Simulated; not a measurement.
# C with one C vacancy: an atom moving towards a vacancy, part 2 of 3

A grid of calculations on C with one C vacancy (15 atoms in the cell), to see where the energy is lowest and how it rises around there.

DFT PBE, scalar-relativistic, plane waves, PAW. Earlier steps stand in the parts before.

## 6. The run at (0.500, 0.000 Å)

A COD entry behind a cell of this session may itself be a prediction, so a difference from it is no test against experiment.

The input, input.yaml:

```yaml
crystal:
  lattice:
    - [-1.2557909805, -2.1750937819, -4.180323699]
    - [-1.2557909805, -2.1750937819, 4.180323699]
    - [-2.5115819609, 4.3501875638, 0.0]
  atoms:
    - { symbol: C, position: [0.3019679266, 0.36469874, 0.6666666667] }
    - { symbol: C, position: [0.8019679266, 0.86469874, 0.1666666667] }
    - { symbol: C, position: [0.8019679266, 0.86469874, 0.6666666667] }
    - { symbol: C, position: [0.88530126, 0.4480320734, 0.8333333333] }
    - { symbol: C, position: [0.88530126, 0.4480320734, 0.3333333333] }
    - { symbol: C, position: [0.38530126, 0.9480320734, 0.8333333333] }
    - { symbol: C, position: [0.38530126, 0.9480320734, 0.3333333333] }
    - { symbol: C, position: [0.11469874, 0.5519679266, 0.1666666667] }
    - { symbol: C, position: [0.11469874, 0.5519679266, 0.6666666667] }
    - { symbol: C, position: [0.61469874, 0.0519679266, 0.1666666667] }
    - { symbol: C, position: [0.61469874, 0.0519679266, 0.6666666667] }
    - { symbol: C, position: [0.6980320734, 0.63530126, 0.8333333333] }
    - { symbol: C, position: [0.5, 0.5, 0.25] }
    - { symbol: C, position: [0.1980320734, 0.13530126, 0.8333333333] }
    - { symbol: C, position: [0.1980320734, 0.13530126, 0.3333333333] }
basis:
  ecutwfc: 420
kpoints:
  mp_grid: { grid: [6, 6, 6] }
hamiltonian:
  xc: pbe
  pseudopotentials: { kind: paw, paw: { folder: soft_1 } }
scf:
  occupations: { method: gaussian, width: 0.05 }
output:
  forces: true
  stress: true
  eigenvalues: true
  write_density: true
  write_potential: true
  elf: true
  volumetric_format: npy
```

Launch:

```sh
$ dft run input.yaml --threads 4 --pin off --max-ram 8192MiB --backend cpu --events-out ev --progress --plain --runs-dir out
```

The program printed:

```text
[... 31 lines left out ...]
SCF 1 converged in 9 iterations: F = -3752.392928 eV  dr2 = 1.31e-8
SCF converged after 9 iterations
Free energy (F): -3752.392928 eV
Harris-Foulkes:  -3752.392928 eV  (|F-HF|=2.08e-9)
Internal energy: -3752.391629 eV  (E = F + TS)
E sigma→0 (E₀):  -3752.392279 eV
Entropy (-TS):   -0.001299 eV (-0.087 meV/atom)
Fermi energy:    12.294308 eV
--- Per-component energies (eV) ---
  E_band       = 217.174924
  E_kinetic    = 1309.387460
  E_local      = -881.954130  (includes V_loc(G=0)·N_el)
  E_nonlocal   = 346.677052
  E_hartree    = 212.323231
  E_xc         = -705.580243
  E_vxc        = -870.628363  (∫ρ·V_xc dr)
  E_paw        = -1495.732500  (= ΣΔE_a)
  E_vpaw       = -110.953465  (= ΣTr[D̂ρ^β])
  E_aug_tail   = 0.000289  (compensation charges beyond the density's cutoff)
  E_ewald      = -2537.512789
  E_smearing   = -0.001299  (= −TS)
  E_closure    = 0.000000  (closes the sum)
  Σ components = -3752.392928   (vs F -3752.392928, Δ=0.00e0)
--- Forces (eV/Å), atoms counted from 1 ---
  atom   1  C     -0.10549856    -0.19280350    -0.10942478
  atom   2  C      1.13262442    -2.45753581     1.95912906
  atom   3  C     -1.60519254     2.10051055     1.81516129
  atom   4  C     -0.20650609    -0.01939879    -1.13019270
  atom   5  C      1.87219928     0.04021103    -2.76872239
  atom   6  C      0.02773407     0.12735847     0.15529955
  atom   7  C      0.23760412     0.03270750     0.63163747
  atom   8  C     -1.87219928    -0.04021103     2.76872239
  atom   9  C      0.20650609     0.01939879     1.13019270
  atom  10  C     -0.23760412    -0.03270750    -0.63163747
  atom  11  C     -0.02773407    -0.12735847    -0.15529955
  atom  12  C      0.10549856     0.19280350     0.10942478
  atom  13  C      0.00000000     0.00000000     0.00000000
  atom  14  C      1.60519254    -2.10051055    -1.81516129
  atom  15  C     -1.13262442     2.45753581    -1.95912906
  max |Σ_I F_I| component: 4.44e-16 eV/Å
--- Stress (GPa, compression-positive) ---
      -26.298722     -16.732152     -15.622499
      -16.732151      -9.402169      -9.187032
      -15.622499      -9.187029       0.336816
  P = ⅓ Tr σ = -11.7880 GPa (-117.880 kbar)
--- Band table (eV; the first three rows and the last of 112) ---
  k-point 0: bands = ["-8.6631", "-3.6667", "-3.0589", "-2.4221", "-2.3071", "-2.1661", "-1.2037", "-0.9560", "-0.3650", "-0.2105", "-0.1730", "0.2724", "1.7323", "2.2438", "3.9386", "4.3862", "6.5607", "7.0686", "7.4367", "7.4830", "7.7246", "7.8071", "8.4603", "9.4284", "9.5624", "9.6613", "10.0535", "10.7710", "11.3147", "14.6732", "15.7337", "15.8481", "16.0699", "16.6217", "16.6833", "17.8880", "18.1039", "18.3876", "18.5334", "18.5740", "19.1436", "19.2455", "19.6027", "20.2017", "20.5190"]
  k-point 1: bands = ["-8.4991", "-4.5857", "-3.0868", "-2.6376", "-2.5460", "-1.8332", "-1.3900", "-0.5631", "0.0324", "0.2077", "0.3515", "0.6591", "1.3247", "2.4933", "3.7856", "5.0488", "6.6406", "6.7551", "6.8400", "7.4393", "7.6139", "7.7426", "8.1071", "9.0139", "9.3526", "9.8948", "10.0150", "10.0705", "11.0700", "14.1140", "14.8234", "15.7867", "16.2628", "16.6162", "17.6274", "18.0384", "18.5543", "18.6433", "19.0884", "19.1750", "19.5700", "19.6441", "19.8014", "20.6563", "20.8236"]
  k-point 2: bands = ["-8.0227", "-5.9102", "-2.9545", "-2.9086", "-2.7546", "-2.1220", "-1.5632", "-0.2112", "0.0535", "1.1141", "1.2804", "1.4957", "2.2211", "2.9324", "3.8389", "5.4274", "5.4708", "6.0304", "6.4613", "7.1030", "7.2156", "7.5821", "8.2253", "8.4937", "8.8888", "9.1873", "9.8101", "10.2692", "10.7520", "12.3183", "14.3595", "15.8736", "16.0307", "16.8614", "17.9385", "19.0274", "19.1045", "19.4654", "19.5916", "19.7906", "19.8536", "21.0941", "21.2351", "21.4675", "21.7816"]
  k-point 111: bands = ["-6.0283", "-5.7643", "-5.6693", "-4.8964", "-3.8640", "-3.5478", "0.4103", "0.4898", "1.2039", "1.7205", "3.2265", "3.4846", "3.8924", "4.2516", "5.1631", "5.2650", "5.4503", "5.9145", "5.9205", "6.8178", "6.9202", "7.1159", "7.4391", "7.5214", "8.3099", "8.6096", "8.6579", "9.0218", "9.5439", "10.5032", "10.6445", "14.8686", "16.2863", "17.4321", "17.8682", "18.2730", "18.8853", "19.1623", "20.1855", "20.6765", "22.0529", "22.1562", "22.3112", "22.3283", "22.8696"]
```

It took 6.3 s on 4 threads of Intel Xeon 6975P-C (Granite Rapids), shared host; peak memory 0.7 GiB.

Density in a lattice plane of the grid's cell (edges 4.88 and 4.88 Å, at 0.667 of the third edge), which holds C.

Values in e/Å³, 12 rows by 12 columns:
```
0.80 0.42 0.37 0.49 0.72 0.96 1.12 1.15 1.33 1.76 1.65 1.61
0.34 0.24 0.42 0.71 0.74 0.54 0.42 0.55 1.16 1.62 1.62 0.96
0.17 0.34 0.78 0.95 0.54 0.23 0.19 0.42 1.12 1.58 0.97 0.33
0.32 0.93 1.54 1.12 0.43 0.19 0.23 0.54 0.96 0.82 0.36 0.17
0.94 1.60 1.66 1.16 0.55 0.43 0.54 0.73 0.71 0.43 0.25 0.35
1.57 1.65 1.73 1.33 1.14 1.11 0.94 0.70 0.49 0.37 0.43 0.80
1.12 1.15 1.33 1.71 1.64 1.54 0.79 0.42 0.36 0.49 0.71 0.95
0.42 0.54 1.14 1.67 1.60 0.95 0.35 0.24 0.42 0.71 0.74 0.54
0.18 0.41 1.11 1.56 0.96 0.34 0.18 0.35 0.79 0.95 0.54 0.23
0.22 0.53 0.95 0.81 0.36 0.18 0.33 0.94 1.55 1.11 0.42 0.18
0.53 0.72 0.71 0.44 0.26 0.35 0.95 1.59 1.64 1.14 0.54 0.41
0.97 0.71 0.49 0.38 0.44 0.82 1.58 1.69 1.76 1.33 1.15 1.13
```
Columns run along the first of these edges and rows up along the second, over one cell in 12 and 12 even steps from the bottom left corner. Atoms in the plane (fractional): C at (0.30, 0.36), C at (0.80, 0.86), C at (0.11, 0.55), C at (0.61, 0.05).

ELF in the same plane.

Ten even steps from ' ' (0.04) to '@' (0.92):
```
@@##++==========++##%%%%##++++##@@@@@@**==++%%@@
##++------====++++##%%%%##**##%%@@%%++..  ==%%%%
==::..::--==++++++****++====**####++..  ..++####
..    ::==**##**++==--::..::==++**==----==****--
    ::++##%%%%##++::..    ..--**########**++::  
  ::==**%%%%%%**==..      ..==##%%@@%%##++::    
--==++++++******--..    ..--++##%%%%##++::    ..
++==::  ..==****==--::--==++++******==::..  ..--
**--    ::**%%%%**++++******++++====--::..::==**
##--..::**@@@@%%****##%%%%##++======------++##%%
##++++##@@@@@@**--==##%%%%**++==========++##%%%%
##**##%%@@%%++..  --**##**==--::--======**##%%%%
====**####++..  ..--**++--....::--==++++******++
..::==****++--::--====::..  ..::++**##**++==--::
  ..--**######**++==::      ::++##%%%%##++::..  
  ..==##%%%%%%##==::      ::++##%%%%%%**==..    
..--++##%%##**==::    ..::==++++******++--..    
====++****++==::..  ..--++==::..::==****==--::--
##**++++====--::::::==****--    ::**%%%%**++++**
%%##**========----++##%%##--..::##@@@@%%##**##%%
```
Columns run along the first of these edges and rows up along the second, over one cell in 24 and 20 even steps from the bottom left corner. Atoms in the plane (fractional): C at (0.30, 0.36), C at (0.80, 0.86), C at (0.11, 0.55), C at (0.61, 0.05).

Both are smooth fields of the valence electrons: close to the nuclei they are not physical.

The highest ELF values outside the cores: 0.94 on the C–C line, 0.7 Å from C.

## 7. Point (0.250, 0.250 Å)

input.yaml: that of step 6 with these lines changed.

```diff
@@ -18,3 +18,3 @@
     - { symbol: C, position: [0.6980320734, 0.63530126, 0.8333333333] }
-    - { symbol: C, position: [0.5, 0.5, 0.25] }
+    - { symbol: C, position: [0.6033673894, 0.5434563563, 0.243824413] }
     - { symbol: C, position: [0.1980320734, 0.13530126, 0.8333333333] }
```

Launch:

```sh
$ dft run input.yaml --threads 4 --pin off --max-ram 8192MiB --backend cpu --events-out ev --progress --plain --runs-dir out
```

The program printed:

```text
[... 30 lines left out ...]
SCF 1 converged in 8 iterations: F = -3753.321611 eV  dr2 = 4.40e-8
SCF converged after 8 iterations
Free energy (F): -3753.321611 eV
Harris-Foulkes:  -3753.321611 eV  (|F-HF|=1.03e-9)
Internal energy: -3753.319126 eV  (E = F + TS)
E sigma→0 (E₀):  -3753.320368 eV
Entropy (-TS):   -0.002485 eV (-0.166 meV/atom)
Fermi energy:    12.584256 eV
--- Per-component energies (eV) ---
  E_band       = 212.609668
  E_kinetic    = 1313.851254
  E_local      = -912.220927  (includes V_loc(G=0)·N_el)
  E_nonlocal   = 347.381347
  E_hartree    = 223.629484
  E_xc         = -706.825836
  E_vxc        = -872.206953  (∫ρ·V_xc dr)
  E_paw        = -1496.161240  (= ΣΔE_a)
  E_vpaw       = -111.453267  (= ΣTr[D̂ρ^β])
  E_aug_tail   = 0.000290  (compensation charges beyond the density's cutoff)
  E_ewald      = -2522.973499
  E_smearing   = -0.002485  (= −TS)
  E_closure    = 0.000000  (closes the sum)
  Σ components = -3753.321611   (vs F -3753.321611, Δ=0.00e0)
--- Forces (eV/Å), atoms counted from 1 ---
  atom   1  C     -0.04863602    -0.62970996     0.28028221
  atom   2  C      1.98165110    -0.77274565     0.84535147
  atom   3  C     -0.72785816     1.30207576     0.98755840
  atom   4  C     -0.28990358     0.11199415    -1.19557994
  atom   5  C      2.41270792    -0.47259978    -1.06000504
  atom   6  C      0.03859622     0.17095558     0.27651292
  atom   7  C      0.38426605    -0.25868289    -0.29301935
  atom   8  C     -0.65165782     0.54938236     3.63855903
  atom   9  C      0.09668055     0.14812523     0.89685714
  atom  10  C      0.03169419     0.10010722    -1.24091396
  atom  11  C      0.04387493    -0.20619967    -0.21382025
  atom  12  C      0.31527808    -1.20437825     0.45741833
  atom  13  C     -5.58556216    -0.54653691    -0.14130881
  atom  14  C      1.87380496    -2.34671857    -2.01425419
  atom  15  C      0.12505966     4.05493789    -1.22360799
  max |Σ_I F_I| component: 3.00e-5 eV/Å
--- Stress (GPa, compression-positive) ---
      -21.902688     -10.084230      -8.462495
      -10.084229      -1.845662      -0.895545
       -8.462495      -0.895542      -1.346542
  P = ⅓ Tr σ = -8.3650 GPa (-83.650 kbar)
--- Band table (eV; the first three rows and the last of 112) ---
  k-point 0: bands = ["-8.7557", "-3.7764", "-3.2691", "-2.4879", "-2.4061", "-2.2827", "-1.2518", "-1.2040", "-0.5149", "-0.3027", "-0.1847", "0.3292", "1.0289", "2.7085", "3.9460", "4.8594", "6.4149", "6.9909", "7.3152", "7.4281", "7.6680", "7.9087", "8.2953", "8.6837", "9.3870", "9.7107", "10.1113", "10.8741", "11.2127", "14.2047", "14.6658", "15.4250", "16.4370", "17.1971", "17.9460", "18.1586", "18.2187", "18.4829", "18.5923", "18.7557", "19.1145", "19.3816", "20.0237", "20.0426", "20.6882"]
  k-point 1: bands = ["-8.5908", "-4.7261", "-3.2351", "-2.7223", "-2.6139", "-2.0566", "-1.4036", "-0.6556", "-0.0689", "0.0323", "0.2443", "0.5607", "1.0337", "2.6749", "3.8855", "5.4312", "6.4521", "6.7034", "6.7647", "7.3209", "7.5760", "7.7896", "8.0791", "8.6254", "9.2214", "9.3616", "10.0380", "10.3251", "10.9766", "13.9095", "14.3430", "14.8896", "16.8942", "17.4039", "18.3046", "18.3470", "18.5719", "18.8787", "19.0963", "19.2085", "19.5350", "19.7599", "20.1909", "20.5831", "20.8573"]
  k-point 2: bands = ["-8.1078", "-6.0533", "-3.0766", "-2.9988", "-2.8530", "-2.3105", "-1.6069", "-0.3170", "0.0150", "1.0073", "1.1044", "1.4574", "1.8517", "2.8409", "4.3121", "5.3255", "5.4277", "5.9025", "6.5038", "7.1073", "7.1257", "7.7478", "8.0987", "8.3621", "8.7153", "9.0786", "9.5535", "10.1874", "10.6885", "12.4660", "13.9392", "14.5107", "17.1936", "17.7144", "18.7219", "19.0312", "19.3477", "19.4048", "19.5884", "19.8358", "20.1711", "20.8459", "21.2370", "21.6458", "21.8515"]
  k-point 111: bands = ["-6.0911", "-5.8955", "-5.7481", "-5.0834", "-4.2094", "-3.3426", "0.1870", "0.4453", "0.9037", "2.0298", "3.2372", "3.4014", "3.8382", "4.0833", "5.1319", "5.1595", "5.3024", "5.6627", "5.7670", "6.7050", "6.7725", "7.0232", "7.1937", "7.5440", "8.4496", "8.6080", "8.6571", "8.8912", "8.9513", "10.9296", "11.3756", "13.7540", "16.6426", "17.4577", "18.3225", "18.5270", "18.9766", "19.3977", "21.1645", "21.6411", "22.0272", "22.2346", "22.3310", "22.4972", "22.8140"]
```

Wall time 8.2 s (4 threads of Intel Xeon 6975P-C (Granite Rapids), shared host); peak memory 0.68 GiB.

Density in a lattice plane of the grid's cell (edges 4.88 and 4.88 Å, at 0.667 of the third edge), which holds C.

Values in e/Å³, 12 rows by 12 columns:
```
0.78 0.41 0.37 0.50 0.72 0.96 1.12 1.15 1.34 1.76 1.64 1.58
0.33 0.24 0.42 0.71 0.74 0.54 0.42 0.55 1.16 1.63 1.61 0.94
0.17 0.34 0.79 0.95 0.54 0.23 0.19 0.43 1.12 1.58 0.96 0.33
0.32 0.93 1.54 1.12 0.43 0.19 0.23 0.54 0.96 0.82 0.36 0.17
0.94 1.60 1.66 1.16 0.55 0.42 0.53 0.73 0.72 0.44 0.25 0.35
1.57 1.65 1.74 1.34 1.14 1.10 0.93 0.70 0.49 0.37 0.43 0.80
1.12 1.16 1.34 1.72 1.63 1.53 0.79 0.42 0.36 0.49 0.72 0.95
0.42 0.55 1.14 1.67 1.60 0.95 0.35 0.24 0.42 0.71 0.74 0.54
0.18 0.41 1.10 1.56 0.96 0.34 0.18 0.35 0.79 0.95 0.54 0.23
0.22 0.52 0.94 0.81 0.36 0.18 0.33 0.94 1.55 1.11 0.42 0.18
0.53 0.72 0.70 0.44 0.26 0.36 0.95 1.59 1.64 1.15 0.54 0.41
0.95 0.70 0.49 0.38 0.44 0.82 1.58 1.69 1.76 1.33 1.14 1.12
```
Columns run along the first of these edges and rows up along the second, over one cell in 12 and 12 even steps from the bottom left corner. Atoms in the plane (fractional): C at (0.30, 0.36), C at (0.80, 0.86), C at (0.11, 0.55), C at (0.61, 0.05).

ELF in the same plane.

Values, 12 rows by 12 columns:
```
0.77 0.39 0.39 0.46 0.56 0.79 0.70 0.67 0.90 0.67 0.15 0.74
0.32 0.14 0.38 0.57 0.56 0.51 0.39 0.54 0.66 0.18 0.21 0.64
0.05 0.26 0.69 0.78 0.51 0.15 0.09 0.38 0.71 0.72 0.64 0.28
0.22 0.53 0.67 0.70 0.39 0.09 0.14 0.50 0.80 0.75 0.33 0.06
0.57 0.18 0.16 0.66 0.54 0.37 0.49 0.56 0.58 0.40 0.16 0.28
0.69 0.17 0.64 0.89 0.65 0.69 0.77 0.56 0.43 0.37 0.38 0.70
0.70 0.65 0.90 0.65 0.17 0.67 0.69 0.37 0.36 0.43 0.56 0.79
0.37 0.54 0.66 0.18 0.20 0.55 0.28 0.14 0.38 0.58 0.58 0.51
0.08 0.36 0.69 0.68 0.57 0.24 0.06 0.28 0.70 0.79 0.51 0.14
0.12 0.47 0.77 0.71 0.30 0.06 0.23 0.55 0.68 0.70 0.37 0.08
0.48 0.52 0.53 0.38 0.16 0.28 0.55 0.18 0.14 0.65 0.54 0.36
0.81 0.56 0.44 0.40 0.39 0.70 0.66 0.16 0.67 0.91 0.68 0.72
```
Columns run along the first of these edges and rows up along the second, over one cell in 12 and 12 even steps from the bottom left corner. Atoms in the plane (fractional): C at (0.30, 0.36), C at (0.80, 0.86), C at (0.11, 0.55), C at (0.61, 0.05).

Both are smooth fields of the valence electrons: close to the nuclei they are not physical.

The highest ELF values outside the cores: 0.95 on the C–C line, 0.7 Å from C; 0.80 in the shell around C, 0.7 Å from C.

## 8. The run at (0.250, 0.500 Å)

input.yaml: that of step 7 with these lines changed.

```diff
@@ -18,3 +18,3 @@
     - { symbol: C, position: [0.6980320734, 0.63530126, 0.8333333333] }
-    - { symbol: C, position: [0.6033673894, 0.5434563563, 0.243824413] }
+    - { symbol: C, position: [0.6077187422, 0.5192620826, 0.1959821594] }
     - { symbol: C, position: [0.1980320734, 0.13530126, 0.8333333333] }
```

Launch:

```sh
$ dft run input.yaml --threads 4 --pin off --max-ram 8192MiB --backend cpu --events-out ev --progress --plain --runs-dir out
```

The program printed (excerpt; [...] marks lines left out):

```text
Warning: RAYON_NUM_THREADS=4 ignored (pool sized by the plan → 4); use --threads N
[...]
[... 3 set-up lines as earlier in the session ...]
[...]
Crystal: 15 atoms, lattice volume = 91.347 Å³
Basis set: ecut = 420 eV, 1787 PW (Γ), exchange–correlation on 72×72×72 points (8 copies of the dense FFT grid, shifted against one another)
[...]
  atom   5  C      2.96134413    -0.96679826    -1.31071315
  atom   6  C      0.41656981     0.20097601    -0.09978812
  atom   7  C      0.43167530    -0.26909047    -0.39192427
  atom   8  C     -0.46038416     0.70713935     3.16439392
[...]
--- Stress (GPa, compression-positive) ---
      -21.127110     -12.702874      -8.604716
      -12.702873       5.081067       1.893568
       -8.604716       1.893571       0.373495
  P = ⅓ Tr σ = -5.2242 GPa (-52.242 kbar)
--- Band table (eV; the first three rows and the last of 112) ---
[...]
```

It took 7.4 s on 4 threads of Intel Xeon 6975P-C (Granite Rapids), shared host; peak memory 0.68 GiB.

## 9. Grid point (0.250, −0.125 Å)

input.yaml: that of step 8 with these lines changed.

```diff
@@ -18,3 +18,3 @@
     - { symbol: C, position: [0.6980320734, 0.63530126, 0.8333333333] }
-    - { symbol: C, position: [0.6077187422, 0.5192620826, 0.1959821594] }
+    - { symbol: C, position: [0.5968403603, 0.5797477668, 0.3155877935] }
     - { symbol: C, position: [0.1980320734, 0.13530126, 0.8333333333] }
@@ -34,5 +34 @@
   eigenvalues: true
-  write_density: true
-  write_potential: true
-  elf: true
-  volumetric_format: npy
```

Launch:

```sh
$ dft run input.yaml --threads 4 --pin off --max-ram 8192MiB --backend cpu --events-out ev --progress --plain --runs-dir out
```

The program printed (excerpt; [...] marks lines left out):

```text
Warning: RAYON_NUM_THREADS=4 ignored (pool sized by the plan → 4); use --threads N
[...]
[... 3 set-up lines as earlier in the session ...]
[...]
Crystal: 15 atoms, lattice volume = 91.347 Å³
Basis set: ecut = 420 eV, 1787 PW (Γ), exchange–correlation on 72×72×72 points (8 copies of the dense FFT grid, shifted against one another)
[...]
  atom   5  C      1.41755341     0.49625601    -1.03709816
  atom   6  C     -0.27385827     0.16357218     0.66728998
  atom   7  C      0.30691902    -0.22353897     0.15524508
  atom   8  C     -1.10423104     0.20580110     3.67878399
[...]
--- Stress (GPa, compression-positive) ---
      -14.950213     -10.329513     -10.190161
      -10.329513     -10.975878      -7.117465
      -10.190161      -7.117461      -1.583797
  P = ⅓ Tr σ = -9.1700 GPa (-91.700 kbar)
--- Band table (eV; the first three rows and the last of 112) ---
[...]
```

Run time: 5.5 s. Hardware: 4 threads of Intel Xeon 6975P-C (Granite Rapids), shared host; peak memory 0.67 GiB.

[end of part 2 of 3]
